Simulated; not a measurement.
# Sn(CF3)H3 (CH₃F₃Sn): inputs that go wrong

Aim: try 2 inputs for Sn(CF3)H3 (CH₃F₃Sn) as typed, read how each ends, and find what has to change.

The runs use an electronic-structure code, Gaussian basis; the settings change from run to run.

1 further run of the same task is left out (it didn't finish). Runs told in other sessions of the task aren't counted.

### Step 1. The molecule

An earlier PBE0-D4/def2-SVP relaxation fixed the geometry. Sn takes a core potential in def2 sets; no spin-orbit term is included.

8 atoms, charge 0, spin multiplicity 1.

Atoms are counted from 1 here; the program's logs count them from 0.

Bond lengths: Sn1–C2 2.202 Å, Sn1–H6 1.706 Å, Sn1–H7 1.706 Å, Sn1–H8 1.706 Å, C2–F3 1.340 Å, C2–F4 1.340 Å, C2–F5 1.340 Å. Angles: C2–Sn1–H6 107.2°, C2–Sn1–H7 107.2°, C2–Sn1–H8 107.2°, H6–Sn1–H7 111.6°, H6–Sn1–H8 111.6°, H7–Sn1–H8 111.6°, Sn1–C2–F3 111.7°, Sn1–C2–F4 111.7°, Sn1–C2–F5 111.7°, F3–C2–F4 107.1°, F3–C2–F5 107.1°, F4–C2–F5 107.1°.

### Step 2. Try 1

Input file in.yaml:

```yaml
crystal:
  periodic: [false, false, false]
  atoms:
    - {symbol: Sn, position_ang: [-0.002621, 0.003437, -1.097357]}
    - {symbol: C, position_ang: [0.002707, -0.003469, 1.104701]}
    - {symbol: F, position_ang: [-1.239608, 0.057547, 1.603119]}
    - {symbol: F, position_ang: [0.679548, 1.040432, 1.602396]}
    - {symbol: F, position_ang: [0.571131, -1.113078, 1.595834]}
    - {symbol: H, position_ang: [1.624169, -0.075793, -1.606581]}
    - {symbol: H, position_ang: [-0.747632, 1.455203, -1.596761]}
    - {symbol: H, position_ang: [-0.887694, -1.364290, -1.605351]}
basis:
  gaussian: {orbitals: def2-TZVPP, fitting: {mean_field: cc-pVTZ-jkfit}}
hamiltonian: {xc: {name: revPBE}}
scf: {omitted_lower_state_checks: [starts]}
output: {forces: true}
```

Launch:

```bash
$ dft run in.yaml --threads 4 --pin off --events-out ev --progress --plain --max-ram 3916MiB
```

Log:

```text
Functional definition: revPBE
  name "revPBE"
  cite "Zhang & Yang, Phys. Rev. Lett. 80, 890 (1998) doi:10.1103/PhysRevLett.80.890"
  cite "Perdew, Burke & Ernzerhof, Phys. Rev. Lett. 77, 3865 (1996) doi:10.1103/PhysRevLett.77.3865"
  parameter kappa = 1.245
  parameter beta = 0.06672455060314922
  exchange = pbe_x(kappa = kappa, mu = beta*pi^2/3)
  correlation = pbe_c(beta = beta)
these checks for a lower state are left out or cut short: starts
Error: <dir> the basis set cc-pVTZ-JKFIT has no functions for Sn
```

Wall time 0.1 s (4 threads of AMD EPYC 7B13, shared host).

What is wrong: The program refused the input. The fitting set named has no entry for an element of this molecule. Cure: leave the fitting key out, or name a set that covers all elements and suits the basis.

### Step 3. Try 2

Input file in.yaml:

```yaml
crystal:
  periodic: [false, false, false]
  atoms:
    - {symbol: Sn, position_ang: [0.122794, 0.073834, -1.100016]}
    - {symbol: C, position_ang: [0.031404, -0.107937, 1.090014]}
    - {symbol: F, position_ang: [-1.100707, 0.150953, 1.663234]}
    - {symbol: F, position_ang: [0.665296, 1.161862, 1.599917]}
    - {symbol: F, position_ang: [0.734385, -1.090171, 1.488976]}
    - {symbol: H, position_ang: [1.647525, -0.047750, -1.717339]}
    - {symbol: H, position_ang: [-0.849356, 1.404179, -1.434841]}
    - {symbol: H, position_ang: [-1.159605, -1.512044, -1.458929]}
basis:
  gaussian: {orbitals: def2-SVP}
magnetization: {spin_polarized: true, initial_magnetization: 2}
hamiltonian: {xc: {name: B2GP-PLYP}}
scf: {lower_state_search: off}
relax: {f_tol: 0.0001, max_steps: 3}
```

Same command.

Log:

```text
Functional definition: B2GP-PLYP
  name "B2GP-PLYP"
  cite "Karton, Tarnopolsky, Lamère, Schatz & Martin, J. Phys. Chem. A 112, 12868 (2008) doi:10.1021/jp801805p"
  cite "Becke, Phys. Rev. A 38, 3098 (1988) doi:10.1103/PhysRevA.38.3098"
  cite "Lee, Yang & Parr, Phys. Rev. B 37, 785 (1988) doi:10.1103/PhysRevB.37.785"
  parameter a = 0.65
  parameter c = 0.36
  exchange = (1 - a)*b88_x + a*exact_x
  correlation = (1 - c)*lyp_c + c*(mp2_os + mp2_ss)
these checks for a lower state are left out or cut short: starts, cluster_reference, orbital_swaps, neighbouring_geometries, increment
1119 factors; integrals over basis functions are off by at most 3.4e-4 eV
mean field evaluation 1: about -15020.3855 eV, gradient 3.0e1 eV
mean field evaluation 2: about -15020.4973 eV, gradient 3.0e1 eV
mean field evaluation 4: about -15025.1903 eV, gradient 3.4e0 eV
mean field evaluation 8: about -15025.6336 eV, gradient 7.2e-1 eV
mean field evaluation 16: about -15025.6640 eV, gradient 4.2e-3 eV
mean field -15025.66399773 eV, -552.1829671555 hartree, gradient 3.2e-6 eV, S^2 2.003311; 0 other end points of the search recorded, 0 dependent functions left out
8 core orbitals not correlated: weight in the atoms' cores, before any rotation towards them, 1.000 or more for the frozen orbitals, at most 0.000 for the correlated occupied ones
reference -15025.66411263 eV, -552.1829713781 hartree; 22, 20 occupied and 67, 69 virtual orbitals, 1119 factors
second order -24.69304049 eV of doubles, -0.00000000 eV of singles
the calculation of the forces begins
mean field evaluation 32: about -15025.6640 eV, gradient 3.2e-6 eV
relax step   1: F+E_penalty+E_count = -15034.55349230 eV  Δ(F+E_penalty+E_count) = +0.000e0 eV  max|allowed force component| = 5.918e0 eV/Å  Δτ_max = 0.0000 Å  (41 SCF iters, accepted)
these checks for a lower state are left out or cut short: starts, cluster_reference, orbital_swaps, neighbouring_geometries, increment
1119 factors; integrals over basis functions are off by at most 3.5e-4 eV
mean field -15027.05637836 eV, -552.2341362000 hartree, gradient 1.3e-6 eV, S^2 2.002724; 0 other end points of the search recorded, 0 dependent functions left out
8 core orbitals not correlated: weight in the atoms' cores, before any rotation towards them, 1.000 or more for the frozen orbitals, at most 0.000 for the correlated occupied ones
reference -15027.05649545 eV, -552.2341405030 hartree; 22, 20 occupied and 67, 69 virtual orbitals, 1119 factors
second order -24.56045234 eV of doubles, -0.00000000 eV of singles
the calculation of the forces begins
relax step   2: F+E_penalty+E_count = -15035.89814120 eV  Δ(F+E_penalty+E_count) = -1.345e0 eV  max|allowed force component| = 4.107e0 eV/Å  Δτ_max = 0.1950 Å  (46 SCF iters, accepted)
these checks for a lower state are left out or cut short: starts, cluster_reference, orbital_swaps, neighbouring_geometries, increment
1119 factors; integrals over basis functions are off by at most 3.5e-4 eV
mean field -15027.92096286 eV, -552.2659090944 hartree, gradient 2.1e-6 eV, S^2 2.002345; 0 other end points of the search recorded, 0 dependent functions left out
8 core orbitals not correlated: weight in the atoms' cores, before any rotation towards them, 1.000 or more for the frozen orbitals, at most 0.000 for the correlated occupied ones
reference -15027.92108144 eV, -552.2659134521 hartree; 22, 20 occupied and 67, 69 virtual orbitals, 1119 factors
second order -24.40423469 eV of doubles, -0.00000000 eV of singles
the calculation of the forces begins
relax step   3: F+E_penalty+E_count = -15036.70648735 eV  Δ(F+E_penalty+E_count) = -8.083e-1 eV  max|allowed force component| = 1.102e0 eV/Å  Δτ_max = 0.1992 Å  (42 SCF iters, accepted)
Error: geometry relaxation did not converge after 3 steps: max|allowed force component| = 1.10e0 eV/Å (threshold 1.0e-4). Raise `relax.max_steps` over both its present limit and 3, loosen `relax.f_tol`, or start from a geometry closer to equilibrium. Where this run's directory can be resumed (`checkpoint.write`), a resume goes on for up to `relax.max_steps` more
```

Run time: 17 s. Hardware: 4 threads of AMD EPYC 7B13, shared host.

**Diagnosis.** The run did not converge. The relaxation is allowed too few steps for its threshold. The start was also shaken off the relaxed geometry, so there is far to go. It also asks for charge 0 and multiplicity 3, another species or state than the molecule above. Fix: raise relax.max_steps, and set charge and spin to those of the species named.

### Step 4. How the tries ended

```
try               level          ended                                                               cause   time
  1   revPBE/def2-TZVPP        refused  the fitting set named has no entry for an element of this molecule  0.1 s
  2  B2GP-PLYP/def2-SVP  not converged           the relaxation is allowed too few steps for its threshold   17 s
```

In words: 1 refused, 1 not converged. A refusal costs next to no computing time.
